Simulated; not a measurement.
# PbS: an energy map of one atom

This session takes PbS and sets out to map the energy of atom 2 (S) over a plane.

Computed with an electronic-structure code (DFT PBE, scalar-relativistic, plane waves, PAW, unless a step's input says otherwise).

## 1. The starting structure

It takes space group Fm-3m (No. 225, cubic). The conventional cell has a = 5.930 Å, b = 5.930 Å, c = 5.930 Å, α = 90.00°, β = 90.00°, γ = 90.00°. Pb (site symmetry m-3m) has 6 S at 2.96 Å in its first shell of neighbours. S (site symmetry m-3m) is surrounded by 6 Pb at 2.96 Å.

Structure file:

```xyz
2
Lattice="0.0000 2.9650 2.9650 2.9650 0.0000 2.9650 2.9650 2.9650 0.0000" Properties=species:S:1:pos:R:3 pbc="T T T"
Pb    0.0000    0.0000    0.0000
S     2.9650    2.9650    2.9650
```

No relaxation comes first: the listed cell is the starting point.

## 2. The reference cell

Reference values: F = -12809.5566 eV; pressure 2.28 GPa; largest force 0.000 eV/Å; gap on the mesh 0.35 eV. It was computed beforehand with the settings of the runs below.

## 3. Setting up an energy map of one atom

Atom 2 (S) is moved by p along (1.000, 0.000, 0.000) and q along (0.000, 0.000, 1.000) (Å), all else fixed; its images in the other cells move with it. Points alike by symmetry are run once.

## 4. Point p = -0.200, q = -0.200

input.yaml

```yaml
crystal:
  lattice:
    - [0.0, 2.965, 2.965]
    - [2.965, 0.0, 2.965]
    - [2.965, 2.965, 0.0]
  atoms:
    - { symbol: Pb, position: [0.0, 0.0, 0.0] }
    - { symbol: S, position: [0.5, 0.4325463744, 0.5] }
basis:
  ecutwfc: 420
kpoints:
  mp_grid: { grid: [10, 10, 10] }
hamiltonian:
  xc: pbe
scf:
  occupations: { method: gaussian, width: 0.03 }
output:
  forces: true
  stress: true
  eigenvalues: true
```

On the command line:

```bash
$ dft run input.yaml --threads 1 --pin off --max-ram 2560MiB --backend cpu --events-out ev --progress --plain --runs-dir out
```

The program printed (excerpt; [...] marks lines left out):

```text
Warning: RAYON_NUM_THREADS=1 ignored (pool sized by the plan → 1); use --threads N
[...]
Pseudopotentials: kind: paw
Pseudopotential: Pb, paw, valence charge 14, recommended cutoff 420 eV (normal), Pb.paw
Pseudopotential: S, paw, valence charge 6, recommended cutoff 420 eV (normal), S.paw
Functional definition: PBE
[...]
Crystal: 2 atoms, lattice volume = 52.132 Å³
Basis set: ecut = 420 eV, 965 PW (Γ), exchange–correlation on 60×60×60 points (8 copies of the dense FFT grid, shifted against one another)
Bands: 14, of which v1, the nominal top of the filled ones, is band 10 counted from 1 (9 counted from 0)
Symmetry: 4 space group operations
Space group: Imm2 (ITA 44), of the structure as read, at distance tolerance 3.7e-5 Å
k-points: 171 of 1000 (time reversal used)
[...]
SCF iter   1: F=—  HF=-12809.519406 eV  |F-HF|=—  |Δ(HF+E_count)|=         —  Δρ=8.32e-4  dr2=4.58e-4  ethr=1.77e-3  ⟨swp⟩=6.6  Hψ=15117  notcnv=0
[...]
SCF iter   7: F=-12809.518420 eV  HF=-12809.518420 eV  |F-HF|=3.06e-9  |Δ(HF+E_count)|=   6.07e-8  Δρ=2.37e-6  dr2=3.81e-9  ethr=5.00e-10  ⟨swp⟩=4.8  Hψ=9855  notcnv=0
[...]
SCF converged after 7 iterations
Free energy (F): -12809.518420 eV
[...]
E sigma→0 (E₀):  -12809.518420 eV
Fermi energy:    8.694790 eV
[...]
--- Forces (eV/Å), atoms counted from 1 ---
  atom   1  Pb    -0.26017009     0.00000000    -0.26017009
  atom   2  S      0.26017910     0.00000000     0.26017910
[...]
--- Stress (GPa, compression-positive) ---
        4.118884       0.000000       0.225389
        0.000000       2.399877       0.000000
        0.225389       0.000000       4.118884
  P = ⅓ Tr σ = 3.5459 GPa (35.459 kbar)
--- Band table (eV; the first three rows and the last of 171) ---
  k-point 0: bands = ["-8.3413", "-8.3325", "-8.3310", "-8.3294", "-8.3284", "-5.2408", "2.5062", "6.1307", "6.3197", "6.3324", "13.1473", "13.1777", "13.7256", "15.1424"]
[...]
```

It took 16 s on 1 thread of Arm Neoverse V1, shared host; peak memory 0.42 GiB.

## 5. At p = -0.200, q = 0.000

Edit input.yaml of step 4 so:

```diff
@@ -7,3 +7,3 @@
     - { symbol: Pb, position: [0.0, 0.0, 0.0] }
-    - { symbol: S, position: [0.5, 0.4325463744, 0.5] }
+    - { symbol: S, position: [0.5337268128, 0.4662731872, 0.4662731872] }
 basis:
@@ -20 +20,5 @@
   eigenvalues: true
+  write_density: true
+  write_potential: true
+  elf: true
+  volumetric_format: npy
```

On the command line:

```bash
$ dft run input.yaml --threads 1 --pin off --max-ram 2560MiB --backend cpu --events-out ev --progress --plain --runs-dir out
```

The program printed (excerpt; [...] marks lines left out):

```text
Warning: RAYON_NUM_THREADS=1 ignored (pool sized by the plan → 1); use --threads N
[...]
[... 4 set-up lines as earlier in the session ...]
[...]
Crystal: 2 atoms, lattice volume = 52.132 Å³
Basis set: ecut = 420 eV, 965 PW (Γ), exchange–correlation on 60×60×60 points (8 copies of the dense FFT grid, shifted against one another)
Bands: 14, of which v1, the nominal top of the filled ones, is band 10 counted from 1 (9 counted from 0)
Symmetry: 8 space group operations
Space group: I4mm (ITA 107), of the structure as read, at distance tolerance 3.7e-5 Å
k-points: 102 of 1000 (time reversal used)
[...]
SCF iter   1: F=—  HF=-12809.541081 eV  |F-HF|=—  |Δ(HF+E_count)|=         —  Δρ=7.68e-4  dr2=3.75e-4  ethr=1.77e-3  ⟨swp⟩=6.5  Hψ=8866  notcnv=0
[...]
SCF iter   6: F=-12809.540084 eV  HF=-12809.540084 eV  |F-HF|=4.46e-8  |Δ(HF+E_count)|=   2.06e-7  Δρ=9.15e-6  dr2=5.35e-8  ethr=5.00e-10  ⟨swp⟩=7.5  Hψ=9635  notcnv=0
[...]
SCF converged after 6 iterations
Free energy (F): -12809.540084 eV
[...]
E sigma→0 (E₀):  -12809.540084 eV
Fermi energy:    8.659915 eV
[...]
--- Forces (eV/Å), atoms counted from 1 ---
  atom   1  Pb    -0.21844777     0.00000000     0.00000000
  atom   2  S      0.21848416    -0.00000000     0.00000000
[...]
--- Stress (GPa, compression-positive) ---
        4.054249       0.000000       0.000000
        0.000000       2.343487      -0.000000
        0.000000      -0.000000       2.343487
  P = ⅓ Tr σ = 2.9137 GPa (29.137 kbar)
--- Band table (eV; the first three rows and the last of 102) ---
  k-point 0: bands = ["-8.3556", "-8.3481", "-8.3481", "-8.3414", "-8.3392", "-5.1940", "2.4715", "6.2100", "6.3008", "6.3008", "13.3703", "13.3703", "13.7315", "15.1447"]
[...]
```

It took 11 s on 1 thread of Arm Neoverse V1, shared host; peak memory 0.38 GiB.

Axes a, b and c in the maps are those of this run's conventional cell (a, b, c = 4.193, 4.193, 5.930 Å).

Density in a lattice plane of the grid's cell (edges 4.19 and 5.93 Å, at 0.000 of the third edge), which holds Pb and S.

Ten even steps from '0' (0.02 e/Å³) to '9' (10.27 e/Å³):
```
7531000000000135
3210000000000012
1000000000000000
0000000000000000
0000000000000000
0000000000000000
0000000000000000
0000000000000000
0100000000000001
0010000000000010
0010000000000010
0100000000000001
0000000000000000
0000000000000000
0000000000000000
0000000000000000
1000000000000000
3210000000000012
7531000000000135
9741000000000147
```
Columns run along the first of these edges and rows up along the second, over one cell in 16 and 20 even steps from the bottom left corner. Atoms in the plane (fractional): Pb at (0.00, 0.00), S at (0.00, 0.47).

ELF in the same plane.

Ten even steps from ' ' (0.00) to '@' (0.86):
```
    ::====::..      ..::====::  
::--======::..      ..::======--
++++====--..          ..--====++
==----::..              ..::----
::::....                  ....::
==----::..              ..::----
%%%%##**==::          ::==**##%%
@@@@@@@@##==..      ..==##@@@@@@
**%%@@@@%%**::      ::**%%@@@@%%
  --%%@@@@**--      --**@@@@%%--
  ::##@@@@**--      --**@@@@##::
==**@@@@%%**::      ::**%%@@@@**
@@@@@@@@##++::      ::++##@@@@@@
@@@@%%##++--..      ..--++##%%@@
++++==--::..          ..::--==++
::::::::..              ..::::::
======--::..          ..::--====
::--====--::..      ..::--====--
    ::====::..      ..::====::  
    ..====--..      ..--====..  
```
Columns run along the first of these edges and rows up along the second, over one cell in 16 and 20 even steps from the bottom left corner. Atoms in the plane (fractional): Pb at (0.00, 0.00), S at (0.00, 0.47).

Both are smooth fields of the valence electrons: close to the nuclei they are not physical.

Maxima of ELF outside the ion cores: 0.87 in the shell around S, 0.9 Å from S.

## 6. p = -0.200, q = -0.100

input.yaml

```yaml
crystal:
  lattice:
    - [0.0, 2.965, 2.965]
    - [2.965, 0.0, 2.965]
    - [2.965, 2.965, 0.0]
  atoms:
    - { symbol: Pb, position: [0.0, 0.0, 0.0] }
    - { symbol: S, position: [0.5168634064, 0.4494097808, 0.4831365936] }
basis:
  ecutwfc: 420
kpoints:
  mp_grid: { grid: [10, 10, 10] }
hamiltonian:
  xc: pbe
scf:
  occupations: { method: gaussian, width: 0.03 }
output:
  forces: true
  stress: true
  eigenvalues: true
```

On the command line:

```bash
$ dft run input.yaml --threads 1 --pin off --max-ram 2560MiB --backend cpu --events-out ev --progress --plain --runs-dir out
```

The program printed (excerpt; [...] marks lines left out):

```text
[...]
SCF converged after 6 iterations
Free energy (F): -12809.535483 eV
[...]
E sigma→0 (E₀):  -12809.535483 eV
Fermi energy:    8.676127 eV
[...]
--- Forces (eV/Å), atoms counted from 1 ---
  atom   1  Pb    -0.22971075     0.00000000    -0.09744210
  atom   2  S      0.22974670     0.00000000     0.09746058
[...]
--- Stress (GPa, compression-positive) ---
        4.072475       0.000000       0.148077
        0.000000       2.359351       0.000000
        0.148078       0.000000       2.777817
  P = ⅓ Tr σ = 3.0699 GPa (30.699 kbar)
--- Band table (eV; the first three rows and the last of 282) ---
  k-point 0: bands = ["-8.3514", "-8.3442", "-8.3435", "-8.3380", "-8.3360", "-5.2057", "2.4803", "6.1885", "6.3057", "6.3103", "13.3104", "13.3244", "13.7220", "15.1458"]
[...]
```

Run time: 24 s. Hardware: 1 thread of Arm Neoverse V1, shared host; peak memory 0.5 GiB.

## 7. p = -0.100, q = 0.000

Edit input.yaml of step 6 so:

```diff
@@ -7,3 +7,3 @@
     - { symbol: Pb, position: [0.0, 0.0, 0.0] }
-    - { symbol: S, position: [0.5168634064, 0.4494097808, 0.4831365936] }
+    - { symbol: S, position: [0.5168634064, 0.4831365936, 0.4831365936] }
 basis:
```

On the command line:

```bash
$ dft run input.yaml --threads 1 --pin off --max-ram 2560MiB --backend cpu --events-out ev --progress --plain --runs-dir out
```

The program printed (excerpt; [...] marks lines left out):

```text
[...]
SCF converged after 6 iterations
Free energy (F): -12809.553535 eV
[...]
E sigma→0 (E₀):  -12809.553535 eV
Fermi energy:    8.650070 eV
[...]
--- Forces (eV/Å), atoms counted from 1 ---
  atom   1  Pb    -0.06942175     0.00000000     0.00000000
  atom   2  S      0.06943186    -0.00000000     0.00000000
[...]
--- Stress (GPa, compression-positive) ---
        2.711774       0.000000       0.000000
        0.000000       2.293553       0.000000
        0.000000       0.000000       2.293553
  P = ⅓ Tr σ = 2.4330 GPa (24.330 kbar)
--- Band table (eV; the first three rows and the last of 102) ---
  k-point 0: bands = ["-8.3660", "-8.3640", "-8.3640", "-8.3501", "-8.3499", "-5.1554", "2.4458", "6.2647", "6.2877", "6.2877", "13.5917", "13.5917", "13.6923", "15.1559"]
[...]
```

Wall time 7.9 s (1 thread of Arm Neoverse V1, shared host); peak memory 0.37 GiB.

## 8. At p = -0.100, q = -0.100

Edit input.yaml of step 7 so:

```diff
@@ -7,3 +7,3 @@
     - { symbol: Pb, position: [0.0, 0.0, 0.0] }
-    - { symbol: S, position: [0.5168634064, 0.4831365936, 0.4831365936] }
+    - { symbol: S, position: [0.5, 0.4662731872, 0.5] }
 basis:
```

On the command line:

```bash
$ dft run input.yaml --threads 1 --pin off --max-ram 2560MiB --backend cpu --events-out ev --progress --plain --runs-dir out
```

The program printed (excerpt; [...] marks lines left out):

```text
Warning: RAYON_NUM_THREADS=1 ignored (pool sized by the plan → 1); use --threads N
[...]
[... 4 set-up lines as earlier in the session ...]
[...]
Crystal: 2 atoms, lattice volume = 52.132 Å³
Basis set: ecut = 420 eV, 965 PW (Γ), exchange–correlation on 60×60×60 points (8 copies of the dense FFT grid, shifted against one another)
Bands: 14, of which v1, the nominal top of the filled ones, is band 10 counted from 1 (9 counted from 0)
[... 2 set-up lines as earlier in the session ...]
k-points: 171 of 1000 (time reversal used)
[...]
SCF iter   1: F=—  HF=-12809.550990 eV  |F-HF|=—  |Δ(HF+E_count)|=         —  Δρ=8.51e-4  dr2=5.26e-4  ethr=1.77e-3  ⟨swp⟩=6.6  Hψ=14909  notcnv=0
[...]
SCF iter   6: F=-12809.549944 eV  HF=-12809.549945 eV  |F-HF|=4.04e-8  |Δ(HF+E_count)|=   6.71e-8  Δρ=8.52e-6  dr2=4.82e-8  ethr=5.00e-10  ⟨swp⟩=5.8  Hψ=11721  notcnv=0
[...]
SCF converged after 6 iterations
Free energy (F): -12809.549944 eV
[...]
E sigma→0 (E₀):  -12809.549944 eV
Fermi energy:    8.660901 eV
[...]
--- Forces (eV/Å), atoms counted from 1 ---
  atom   1  Pb    -0.07787406     0.00000000    -0.07787406
  atom   2  S      0.07789541     0.00000000     0.07789541
[...]
--- Stress (GPa, compression-positive) ---
        2.728890       0.000000       0.092908
        0.000000       2.311657       0.000000
        0.092908       0.000000       2.728890
  P = ⅓ Tr σ = 2.5898 GPa (25.898 kbar)
--- Band table (eV; the first three rows and the last of 171) ---
  k-point 0: bands = ["-8.3615", "-8.3592", "-8.3585", "-8.3463", "-8.3463", "-5.1681", "2.4546", "6.2441", "6.2923", "6.2947", "13.5132", "13.5246", "13.6908", "15.1552"]
[...]
```

Run time: 16 s. Hardware: 1 thread of Arm Neoverse V1, shared host; peak memory 0.42 GiB.

## 9. The scan collected

Energy above the undisturbed cell in eV/cell; points alike by symmetry are filled in, and a dash was not computed:

```csv
p \ q,-0.200,-0.100,0.000,0.100,0.200
-0.200,0.038,0.021,0.017,0.021,0.038
-0.100,0.021,0.007,0.003,0.007,0.021
0.000,0.017,0.003,0.000,0.003,0.017
0.100,0.021,0.007,0.003,0.007,0.021
0.200,0.038,0.021,0.017,0.021,0.038
```

Pressure in GPa:

```
 p \ q  -0.200  -0.100  0.000  0.100  0.200
-0.200     3.5     3.1    2.9    3.1    3.5
-0.100     3.1     2.6    2.4    2.6    3.1
 0.000     2.9     2.4    2.3    2.4    2.9
 0.100     3.1     2.6    2.4    2.6    3.1
 0.200     3.5     3.1    2.9    3.1    3.5
```

Gap on the mesh in eV:

```csv
p \ q,-0.200,-0.100,0.000,0.100,0.200
-0.200,0.48,0.52,0.70,0.52,0.48
-0.100,0.52,0.39,0.46,0.39,0.52
0.000,0.70,0.46,0.35,0.46,0.70
0.100,0.52,0.39,0.46,0.39,0.52
0.200,0.48,0.52,0.70,0.52,0.48
```

## 10. Outcome

| quantity | value |
| --- | --- |
| highest point | 0.038 eV/cell at (p, q) = (-0.200, -0.200) |
| lowest point away from the origin | 0.003 eV/cell at (-0.100, 0.000) |

In words: The undisturbed cell is the lowest computed point. Read as harmonic, the points at ±0.100 Å give force constants of 0.62 eV/Å² along p and 0.62 eV/Å² along q, so the site is nearly isotropic in this plane. The gap on the mesh runs from 0.35 to 0.70 eV over the map. These runs have no spin-orbit coupling; with Pb it would split and shift bands.

These are semilocal Kohn-Sham gaps, which aren't the measured quantity. Such gaps usually fall short of the measured ones; spin-orbit coupling, left out here, narrows gaps with Pb, so the two errors partly cancel.
